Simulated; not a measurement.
# CdTe: a line through a two-coordinate scan

Aim: follow the energy of CdTe (P6_3mc, No. 186; 4 atoms in the cell) along one coordinate, lattice constant c, with the other held at lattice constant a (and b) = 4.442 Å.

Program: an electronic-structure code. Level of theory: DFT PBE, scalar-relativistic, plane waves, PAW. These are calculated values, not measurements.

3 further runs of the same task are left out: 3 set aside as unsound or not needed.

### 1 The starting structure

Symmetry: P6_3mc, No. 186, hexagonal system. The conventional cell has a = 4.676 Å, b = 4.676 Å, c = 7.669 Å, α = 90.00°, β = 90.00°, γ = 120.00°. Cd (site symmetry 3m) is surrounded by 4 Te at 2.87 Å. Te (site symmetry 3m) is surrounded by 4 Cd at 2.87 Å.

Coordinates:

```
Cd Te
1.0
     4.67591    0.00000    0.00000
    -2.33795    4.04945    0.00000
     0.00000    0.00000    7.66854
Cd Te
2 2
Cartesian
  0.0000 2.6996 0.0019
  2.3380 1.3498 3.8361
  0.0000 2.6996 2.8738
  2.3380 1.3498 6.7081
```

It goes back to an entry of the Materials Project, which need not be the stable form.

This cell was relaxed beforehand with the same method: volume 36.30 Å³/atom, gap on the mesh 0.61 eV.

### 2 The scan

The energy is mapped over the lattice constants a and c of the conventional cell.

- lattice constant a (and b): 5 values from 4.442 to 4.910 Å
- lattice constant c: 5 values from 7.055 to 8.282 Å

Nothing else is relaxed (fractional coordinates fixed). Energies count from the relaxed crystal. Points are written as (first, second).

### 3 Point (4.442 Å, 7.055 Å)

input.yaml reads:

```yaml
crystal:
  lattice:
    - [4.4421, 0.0, 0.0]
    - [-2.22105, 3.8469714462, 0.0]
    - [0.0, 0.0, 7.0551]
  atoms:
    - { symbol: Cd, position: [0.3333333333, 0.6666666667, 0.0002450465] }
    - { symbol: Cd, position: [0.6666666667, 0.3333333333, 0.5002450465] }
    - { symbol: Te, position: [0.3333333333, 0.6666666667, 0.3747549535] }
    - { symbol: Te, position: [0.6666666667, 0.3333333333, 0.8747549535] }
basis:
  ecutwfc: 420
kpoints:
  mp_grid: { grid: [9, 9, 4] }
hamiltonian:
  xc: pbe
  pseudopotentials: { kind: paw, paw: { folder: soft_1 } }
scf:
  occupations: { method: gaussian, width: 0.05 }
output:
  forces: true
  stress: true
  eigenvalues: true
```

Started as:

```
> dft run input.yaml --threads 1 --pin off --max-ram 2048MiB --backend cpu --events-out ev --progress --plain --runs-dir out
```

The log of the run (excerpt; [...] marks lines left out):

```text
Warning: RAYON_NUM_THREADS=1 ignored (pool sized by the plan → 1); use --threads N
[...]
Pseudopotentials: kind: paw
Pseudopotential: Cd, paw, valence charge 20, recommended cutoff 420 eV (normal), <dir>
Pseudopotential: Te, paw, valence charge 16, recommended cutoff 420 eV (normal), <dir>
Functional definition: PBE
[...]
Crystal: 4 atoms, lattice volume = 120.562 Å³
Basis set: ecut = 420 eV, 2333 PW (Γ), exchange–correlation on 60×60×96 points (8 copies of the dense FFT grid, shifted against one another)
Bands: 44, of which v1, the nominal top of the filled ones, is band 36 counted from 1 (35 counted from 0)
Symmetry: 12 space group operations
Space group: P63mc (ITA 186), of the structure as read, at distance tolerance 4.9e-5 Å
k-points: 36 of 324 (time reversal used)
[...]
SCF iter   1: F=—  HF=-30470.333638 eV  |F-HF|=—  |Δ(HF+E_count)|=         —  Δρ=2.13e-2  dr2=3.67e-1  ethr=3.10e-3  ⟨swp⟩=9.4  Hψ=7095  notcnv=0  defer=8
[...]
SCF iter   8: F=-30470.318337 eV  HF=-30470.318337 eV  |F-HF|=8.65e-8  |Δ(HF+E_count)|=   1.78e-6  Δρ=4.50e-6  dr2=3.22e-8  ethr=1.39e-10  ⟨swp⟩=12.2  Hψ=7722  notcnv=0
[...]
SCF converged after 8 iterations
Free energy (F): -30470.318337 eV
[...]
E sigma→0 (E₀):  -30470.318337 eV
Fermi energy:    9.918089 eV
[...]
--- Forces (eV/Å), atoms counted from 1 ---
  atom   1  Cd     0.00000000     0.00000000    -0.42657653
  atom   2  Cd     0.00000000    -0.00000000    -0.42657653
  atom   3  Te     0.00000000     0.00000000     0.42655257
  atom   4  Te    -0.00000000    -0.00000000     0.42655257
[...]
--- Stress (GPa, compression-positive) ---
        8.696678      -0.000000      -0.000000
       -0.000000       8.696678       0.000000
       -0.000000       0.000000      13.167662
  P = ⅓ Tr σ = 10.1870 GPa (101.870 kbar)
--- Band table (eV; the first three rows and the last of 36) ---
[...]
```

Run time: 31 s. Hardware: 1 thread of Arm Neoverse N1, shared host; peak memory 0.4 GiB.

That is 170 meV/atom from the zero.

### 4 The run at (4.442 Å, 7.362 Å)

Changes to input.yaml since step 3:

```diff
@@ -4,3 +4,3 @@
     - [-2.22105, 3.8469714462, 0.0]
-    - [0.0, 0.0, 7.0551]
+    - [0.0, 0.0, 7.3618]
   atoms:
```

Started as:

```
> dft run input.yaml --threads 1 --pin off --max-ram 2048MiB --backend cpu --events-out ev --progress --plain --runs-dir out
```

The log of the run (excerpt; [...] marks lines left out):

```text
Warning: RAYON_NUM_THREADS=1 ignored (pool sized by the plan → 1); use --threads N
[...]
[... 4 set-up lines as earlier in the session ...]
[...]
Crystal: 4 atoms, lattice volume = 125.803 Å³
Basis set: ecut = 420 eV, 2467 PW (Γ), exchange–correlation on 60×60×100 points (8 copies of the dense FFT grid, shifted against one another)
Bands: 44, of which v1, the nominal top of the filled ones, is band 36 counted from 1 (35 counted from 0)
[... 1 set-up line as earlier in the session ...]
Space group: P63mc (ITA 186), of the structure as read, at distance tolerance 5.0e-5 Å
k-points: 36 of 324 (time reversal used)
[...]
SCF iter   1: F=—  HF=-30470.653878 eV  |F-HF|=—  |Δ(HF+E_count)|=         —  Δρ=2.12e-2  dr2=3.82e-1  ethr=3.10e-3  ⟨swp⟩=9.1  Hψ=6991  notcnv=0  defer=13
[...]
SCF iter   8: F=-30470.628702 eV  HF=-30470.628702 eV  |F-HF|=9.30e-8  |Δ(HF+E_count)|=   1.98e-6  Δρ=4.04e-6  dr2=2.84e-8  ethr=1.39e-10  ⟨swp⟩=12.2  Hψ=7601  notcnv=0
[...]
SCF converged after 8 iterations
Free energy (F): -30470.628702 eV
[...]
E sigma→0 (E₀):  -30470.628702 eV
Fermi energy:    9.175837 eV
[...]
--- Forces (eV/Å), atoms counted from 1 ---
  atom   1  Cd     0.00000000    -0.00000000     0.13596997
  atom   2  Cd     0.00000000     0.00000000     0.13596997
  atom   3  Te     0.00000000    -0.00000000    -0.13596196
  atom   4  Te     0.00000000     0.00000000    -0.13596196
[...]
--- Stress (GPa, compression-positive) ---
        7.366390      -0.000000       0.000000
       -0.000000       7.366390       0.000000
        0.000000       0.000000       6.283722
  P = ⅓ Tr σ = 7.0055 GPa (70.055 kbar)
--- Band table (eV; the first three rows and the last of 36) ---
[...]
```

Wall time 33 s (1 thread of Arm Neoverse N1, shared host); peak memory 0.41 GiB.

That is 93 meV/atom from the zero.

### 5 Point (4.442 Å, 7.669 Å)

Changes to input.yaml since step 4:

```diff
@@ -4,3 +4,3 @@
     - [-2.22105, 3.8469714462, 0.0]
-    - [0.0, 0.0, 7.3618]
+    - [0.0, 0.0, 7.6685373764]
   atoms:
```

Started as:

```
> dft run input.yaml --threads 1 --pin off --max-ram 2048MiB --backend cpu --events-out ev --progress --plain --runs-dir out
```

The log of the run (excerpt; [...] marks lines left out):

```text
Warning: RAYON_NUM_THREADS=1 ignored (pool sized by the plan → 1); use --threads N
[...]
[... 4 set-up lines as earlier in the session ...]
[...]
Crystal: 4 atoms, lattice volume = 131.045 Å³
Basis set: ecut = 420 eV, 2599 PW (Γ), exchange–correlation on 60×60×108 points (8 copies of the dense FFT grid, shifted against one another)
Bands: 44, of which v1, the nominal top of the filled ones, is band 36 counted from 1 (35 counted from 0)
[... 1 set-up line as earlier in the session ...]
Space group: P63mc (ITA 186), of the structure as read, at distance tolerance 5.1e-5 Å
k-points: 36 of 324 (time reversal used)
[...]
SCF iter   1: F=—  HF=-30470.792549 eV  |F-HF|=—  |Δ(HF+E_count)|=         —  Δρ=2.12e-2  dr2=4.03e-1  ethr=3.10e-3  ⟨swp⟩=9.1  Hψ=7014  notcnv=0  defer=9
[...]
SCF iter   8: F=-30470.755364 eV  HF=-30470.755364 eV  |F-HF|=1.13e-7  |Δ(HF+E_count)|=   2.61e-6  Δρ=4.13e-6  dr2=3.11e-8  ethr=1.39e-10  ⟨swp⟩=12.3  Hψ=7611  notcnv=0
[...]
SCF converged after 8 iterations
Free energy (F): -30470.755364 eV
[...]
E sigma→0 (E₀):  -30470.755364 eV
Fermi energy:    8.506505 eV
[...]
--- Forces (eV/Å), atoms counted from 1 ---
  atom   1  Cd     0.00000000    -0.00000000     0.41932520
  atom   2  Cd    -0.00000000     0.00000000     0.41932520
  atom   3  Te     0.00000000    -0.00000000    -0.41930863
  atom   4  Te    -0.00000000     0.00000000    -0.41930863
[...]
--- Stress (GPa, compression-positive) ---
        6.225355       0.000000       0.000000
        0.000000       6.225355       0.000000
        0.000000       0.000000       1.784232
  P = ⅓ Tr σ = 4.7450 GPa (47.450 kbar)
--- Band table (eV; the first three rows and the last of 36) ---
[...]
```

Run time: 37 s. Hardware: 1 thread of Arm Neoverse N1, shared host; peak memory 0.42 GiB.

On the map this point reads 61 meV/atom.

### 6 Point (4.442 Å, 7.975 Å)

Changes to input.yaml since step 5:

```diff
@@ -4,3 +4,3 @@
     - [-2.22105, 3.8469714462, 0.0]
-    - [0.0, 0.0, 7.6685373764]
+    - [0.0, 0.0, 7.9753]
   atoms:
```

Started as:

```
> dft run input.yaml --threads 1 --pin off --max-ram 2048MiB --backend cpu --events-out ev --progress --plain --runs-dir out
```

The log of the run (excerpt; [...] marks lines left out):

```text
Warning: RAYON_NUM_THREADS=1 ignored (pool sized by the plan → 1); use --threads N
[...]
[... 4 set-up lines as earlier in the session ...]
[...]
Crystal: 4 atoms, lattice volume = 136.287 Å³
Basis set: ecut = 420 eV, 2697 PW (Γ), exchange–correlation on 60×60×108 points (8 copies of the dense FFT grid, shifted against one another)
Bands: 44, of which v1, the nominal top of the filled ones, is band 36 counted from 1 (35 counted from 0)
[... 2 set-up lines as earlier in the session ...]
k-points: 36 of 324 (time reversal used)
[...]
SCF iter   1: F=—  HF=-30470.813756 eV  |F-HF|=—  |Δ(HF+E_count)|=         —  Δρ=2.11e-2  dr2=4.29e-1  ethr=3.10e-3  ⟨swp⟩=8.8  Hψ=6925  notcnv=0  defer=12
[...]
SCF iter   8: F=-30470.763106 eV  HF=-30470.763106 eV  |F-HF|=1.28e-7  |Δ(HF+E_count)|=   3.09e-6  Δρ=4.25e-6  dr2=3.32e-8  ethr=1.39e-10  ⟨swp⟩=12.7  Hψ=7721  notcnv=0
[...]
SCF converged after 8 iterations
Free energy (F): -30470.763106 eV
[...]
E sigma→0 (E₀):  -30470.763106 eV
Fermi energy:    7.905392 eV
[...]
--- Forces (eV/Å), atoms counted from 1 ---
  atom   1  Cd     0.00000000    -0.00000000     0.51524340
  atom   2  Cd    -0.00000000     0.00000000     0.51524340
  atom   3  Te    -0.00000000    -0.00000000    -0.51522445
  atom   4  Te    -0.00000000     0.00000000    -0.51522445
[...]
--- Stress (GPa, compression-positive) ---
        5.232684       0.000000       0.000000
        0.000000       5.232684      -0.000000
       -0.000000       0.000000      -1.090461
  P = ⅓ Tr σ = 3.1250 GPa (31.250 kbar)
--- Band table (eV; the first three rows and the last of 36) ---
[...]
```

Run time: 37 s. Hardware: 1 thread of Arm Neoverse N1, shared host; peak memory 0.42 GiB.

Energy on the map's scale: 59 meV/atom.

### 7 Variant: mp_grid.shift [0.5, 0.5, 0.5], ecutwfc left out

Changes to input.yaml since step 6:

```diff
@@ -10,6 +10,4 @@
     - { symbol: Te, position: [0.6666666667, 0.3333333333, 0.8747549535] }
-basis:
-  ecutwfc: 420
 kpoints:
-  mp_grid: { grid: [9, 9, 4] }
+  mp_grid: { grid: [9, 9, 4], shift: [0.5, 0.5, 0.5] }
 hamiltonian:
@@ -21,3 +19,3 @@
   forces: true
+  eigenvalues: true
   stress: true
-  eigenvalues: true
```

Started as:

```
> dft run input.yaml --threads 1 --pin off --max-ram 2048MiB --backend cpu --events-out ev --progress --plain --runs-dir out
```

The log of the run (excerpt; [...] marks lines left out):

```text
Warning: crystal.symmetry: narrowed to the stabiliser of the k-point mesh — unitary ops 12 → 4; excluded 8 operations that carry a point of the 9×9×4 mesh (shift [0.5, 0.5, 0.5]) off the mesh (the run samples exactly the mesh kpoints.mp_grid names, as under crystal.symmetry.detect: false, [...]
Warning: RAYON_NUM_THREADS=1 ignored (pool sized by the plan → 1); use --threads N
[...]
[... 4 set-up lines as earlier in the session ...]
[...]
Crystal: 4 atoms, lattice volume = 136.287 Å³
Basis set: ecut = 420 eV, 2697 PW (Γ), exchange–correlation on 60×60×108 points (8 copies of the dense FFT grid, shifted against one another)
Bands: 44, of which v1, the nominal top of the filled ones, is band 36 counted from 1 (35 counted from 0)
Symmetry: 4 space group operations
k-points: 50 of 324 (time reversal used)
[...]
SCF iter   1: F=—  HF=-30470.815277 eV  |F-HF|=—  |Δ(HF+E_count)|=         —  Δρ=2.11e-2  dr2=4.29e-1  ethr=3.10e-3  ⟨swp⟩=8.8  Hψ=9653  notcnv=0  defer=17
[...]
SCF iter   8: F=-30470.764509 eV  HF=-30470.764509 eV  |F-HF|=1.29e-7  |Δ(HF+E_count)|=   3.08e-6  Δρ=4.26e-6  dr2=3.33e-8  ethr=1.39e-10  ⟨swp⟩=13.1  Hψ=10739  notcnv=0
[...]
SCF converged after 8 iterations
Free energy (F): -30470.764509 eV
[...]
E sigma→0 (E₀):  -30470.764509 eV
Fermi energy:    8.159270 eV
[...]
--- Forces (eV/Å), atoms counted from 1 ---
  atom   1  Cd    -0.00003394     0.00001960     0.51554994
  atom   2  Cd     0.00003394    -0.00001960     0.51554994
  atom   3  Te    -0.00002084     0.00001203    -0.51553080
  atom   4  Te     0.00002084    -0.00001203    -0.51553080
[...]
--- Stress (GPa, compression-positive) ---
        5.228757       0.002364       0.000000
        0.002364       5.231486       0.000000
        0.000000       0.000000      -1.088975
  P = ⅓ Tr σ = 3.1238 GPa (31.238 kbar)
--- Band table (eV; the first three rows and the last of 50) ---
[...]
```

Run time: 50 s. Hardware: 1 thread of Arm Neoverse N1, shared host; peak memory 0.46 GiB.

```tsv
run	ending	energy change	pressure (GPa)	gap (eV)	force (eV/Å)	cycles	time
step 6	converged	0	3.1	0.67	0.52	8	37 s
variant	converged	-0.4 meV/atom	3.1	1.30	0.52	8	50 s
```

Changing the k-point mesh moves the energy by -0.4 meV/atom, and the gap on the mesh goes from 0.67 to 1.30 eV. Sampling errors of the energy have no fixed sign. A gap read on a mesh depends on which points the mesh holds, and a coarse mesh shifts the density too.

### 8 The run at (4.442 Å, 8.282 Å)

Changes to input.yaml since step 6:

```diff
@@ -4,3 +4,3 @@
     - [-2.22105, 3.8469714462, 0.0]
-    - [0.0, 0.0, 7.9753]
+    - [0.0, 0.0, 8.282]
   atoms:
```

Started as:

```
> dft run input.yaml --threads 1 --pin off --max-ram 2048MiB --backend cpu --events-out ev --progress --plain --runs-dir out
```

The log of the run (excerpt; [...] marks lines left out):

```text
Warning: RAYON_NUM_THREADS=1 ignored (pool sized by the plan → 1); use --threads N
[...]
[... 4 set-up lines as earlier in the session ...]
[...]
Crystal: 4 atoms, lattice volume = 141.528 Å³
Basis set: ecut = 420 eV, 2769 PW (Γ), exchange–correlation on 60×60×120 points (8 copies of the dense FFT grid, shifted against one another)
Bands: 44, of which v1, the nominal top of the filled ones, is band 36 counted from 1 (35 counted from 0)
[... 1 set-up line as earlier in the session ...]
Space group: P63mc (ITA 186), of the structure as read, at distance tolerance 5.2e-5 Å
k-points: 36 of 324 (time reversal used)
[...]
SCF iter   1: F=—  HF=-30470.761091 eV  |F-HF|=—  |Δ(HF+E_count)|=         —  Δρ=2.11e-2  dr2=4.59e-1  ethr=3.10e-3  ⟨swp⟩=8.7  Hψ=6942  notcnv=0  defer=8
[...]
SCF iter   8: F=-30470.695930 eV  HF=-30470.695930 eV  |F-HF|=1.39e-7  |Δ(HF+E_count)|=   3.61e-6  Δρ=4.27e-6  dr2=3.35e-8  ethr=1.39e-10  ⟨swp⟩=13.0  Hψ=7788  notcnv=0
[...]
SCF converged after 8 iterations
Free energy (F): -30470.695930 eV
[...]
E sigma→0 (E₀):  -30470.695930 eV
Fermi energy:    7.369639 eV
[...]
--- Forces (eV/Å), atoms counted from 1 ---
  atom   1  Cd    -0.00000000    -0.00000000     0.48778222
  atom   2  Cd     0.00000000     0.00000000     0.48778222
  atom   3  Te     0.00000000    -0.00000000    -0.48776117
  atom   4  Te    -0.00000000     0.00000000    -0.48776117
[...]
--- Stress (GPa, compression-positive) ---
        4.361750      -0.000000       0.000000
        0.000000       4.361750      -0.000000
        0.000000       0.000000      -2.869059
  P = ⅓ Tr σ = 1.9515 GPa (19.515 kbar)
--- Band table (eV; the first three rows and the last of 36) ---
[...]
```

It took 39 s on 1 thread of Arm Neoverse N1, shared host; peak memory 0.43 GiB.

On the map this point reads 76 meV/atom.

### 9 The line in numbers

| lattice constant c (Å) | step | energy (meV/atom) | slope (meV/atom per Å) | pressure (GPa) | band gap on the k-mesh (eV) | largest force on an atom (eV/Å) |
| --- | --- | --- | --- | --- | --- | --- |
| 7.055 | 3 | 170 | −351 | 10.2 | 1.25 | 0.43 |
| 7.362 | 4 | 93 | −168 | 7.0 | 1.05 | 0.14 |
| 7.669 | 5 | 61 | −48 | 4.7 | 0.84 | 0.42 |
| 7.975 | 6 | 59 | 29 | 3.1 | 0.67 | 0.52 |
| 8.282 | 8 | 76 | 77 | 2.0 | 0.54 | 0.49 |

Energies count from the relaxed crystal. Slopes come from the forces (and the stress, where the cell changes), not from differences of energies.

```tsv
run	outcome
step 7, run with mp_grid.shift [0.5, 0.5, 0.5], ecutwfc left out (against step 6)	-0.4 meV/atom; the gap on the mesh goes from 0.67 to 1.30 eV
```

What this shows: Along the line the energy is lowest at 7.975 Å, 59 meV/atom from the zero. Energies and slopes round the minimum, fitted together, put the minimum at 7.8418 Å, with a curvature of about 240 meV/atom per Å². The highest point computed, at 7.055 Å, lies 111 meV/atom above the lowest. This is one cut through a surface in two coordinates; the map's lowest point lies off it. With the other coordinates free, the energies away from the reference would be the same or lower. These runs have no spin-orbit coupling; with Te it would split and shift bands.

The gaps are Kohn-Sham values of a semilocal functional, not quasiparticle or optical gaps. Such gaps usually fall short of the measured ones; spin-orbit coupling, left out here, narrows gaps with Te, so the two errors partly cancel.
